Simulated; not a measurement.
Runs of the program on CrAuS2. It takes space group R-3m (No. 166, trigonal). Conventional cell: a = 3.541 Å, b = 3.541 Å, c = 21.324 Å, α = 90.00°, β = 90.00°, γ = 120.00°. Around Au (site symmetry -3m) lie 2 S at 2.30 Å. Cr (site symmetry -3m) has 6 S at 2.40 Å as nearest neighbours. S (site symmetry 3m) has 1 Au at 2.30 Å and 3 Cr at 2.40 Å as nearest neighbours. The cell comes from a database or a generator and needn't be the stable form of this composition.

| task | level | cutoff (eV) | basis error allowed | gap on the mesh (eV) | pressure (GPa) | moment (μB) | V0 of scaled cells (Å³/atom) | B0 (GPa) | largest force (eV/Å) |
| --- | --- | --- | --- | --- | --- | --- | --- | --- | --- |
| band structure | PBEsol | 290 | 0.002 eV/atom | 0.54 | -3.8 | 3.00 | - | - | 0.25 |
| single point | PBEsol | 315 | 0.001 eV/atom | 0.54 | -3.8 | 3.00 | - | - | 0.25 |
| equation of state | PBEsol | - | 0.002 eV/atom | - | - | - | 18.55 | 106 | - |
| band structure | LDA | 290 | 0.002 eV/atom | 0.36 | (a) | 3.00 | - | - | 0.29 |
| equation of state | PBEsol | - | 0.001 eV/atom | - | - | - | 18.55 | 106 | - |

Alike in all rows: potentials or basis all-electron LAPW, scalar-relativistic; spin collinear, ferromagnetic start; cell as given; k mesh 9 × 9 × 9; smearing fermi-dirac 0.05 eV.

Task: Fill in the values left out.

Result: (a) -6.9.

Caveats: spin-orbit coupling is left out, which moves the levels of the heavy elements (some runs); a cell with one magnetic atom can't hold antiferromagnetic order, which such compounds often take (some runs); the cell was scaled at fixed shape and fractional positions, which overstates the stiffness of a crystal with free parameters, most of all of layers and chains (some runs); an odd mesh through Γ misses points on the zone boundary, where band edges often lie (some runs).

A k mesh can miss the band edges, and the runs leave out spin-orbit coupling on Au.

Not every run made on this cell is shown here.

Wall times with 4 atoms in the input: PBEsol single point, 50 s; LDA band structure, 61 s; PBEsol band structure, 61 s; PBEsol equation of state (2 runs), 5.6 to 8.5 min each. They ran on 4 threads of various Arm Neoverse and Intel Xeon processors. Each time covers all that its run computed. The hosts were shared, so the times are rough. The program was a development build.
